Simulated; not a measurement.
# Hg²⁺ in [Xe] 4f14 5d10: an all-electron calculation

Aim: the levels, the sizes of the orbitals and the parts of the energy of the mercury ion Hg2+.

Method: scalar-relativistic Kohn-Sham, Wu-Cohen GGA, spin-unpolarised, spherical densities, point nucleus. Code: a radial shooting solver on a logarithmic mesh, Libxc functionals.

## (1) What is computed

```
element       : mercury (Z = 80)
charge        : +2
electrons     : 78
configuration : [Xe] 4f14 5d10
```

Outer shells as boxes (Hund's rule):

Hg²⁺
```
[Xe] core
4f [↑↓][↑↓][↑↓][↑↓][↑↓][↑↓][↑↓]
5d [↑↓][↑↓][↑↓][↑↓][↑↓]
```

## (2) Self-consistent calculation

The run's settings:

```text
Z 80
configuration [Xe] 4f14 5d10 6s0 6p0
relativity scalar-relativistic
functional wc,pbe
spin unpolarised
nucleus point
c 137.035999084
```

Command:

```sh
> python run_ks.py task.json out
```

The same process makes all the runs of this session.

Q: Predict the outcome of this run.

**Answer**, as computed:

```
                        quantity                value
                    total energy  -19620.3355 hartree
exchange-correlation share of it               1.88 %
                            −T/E               1.1229
          highest occupied level       5d, -28.819 eV
    most extended occupied level  5d, <r> = 1.44 bohr
 radius at density 0.001 e/bohr³            3.44 bohr
    maxima of the radial density                    4
         ionisation energy, NIST      34.49 (exp.) eV
```

5 principal shells are occupied and 4 maxima appear in the radial density; where shells overlap, one shows as a shoulder or not at all. −T/E is 1.123: with relativity the kinetic term as defined here no longer equals −E. Minus the highest eigenvalue, 28.819 eV, is 84 % of the tabulated ionisation energy (34.49 eV); the potential of a semilocal functional falls off too fast, so its top eigenvalue is too shallow. 

**Sources of the measured values.**

NIST reports: ionisation energy of Hg²⁺ 34.49 ± 0.05 eV.

The run behind this needed 0.16 s of wall time on one thread of Arm Neoverse V2. The host was shared with other jobs, which can slow a run.
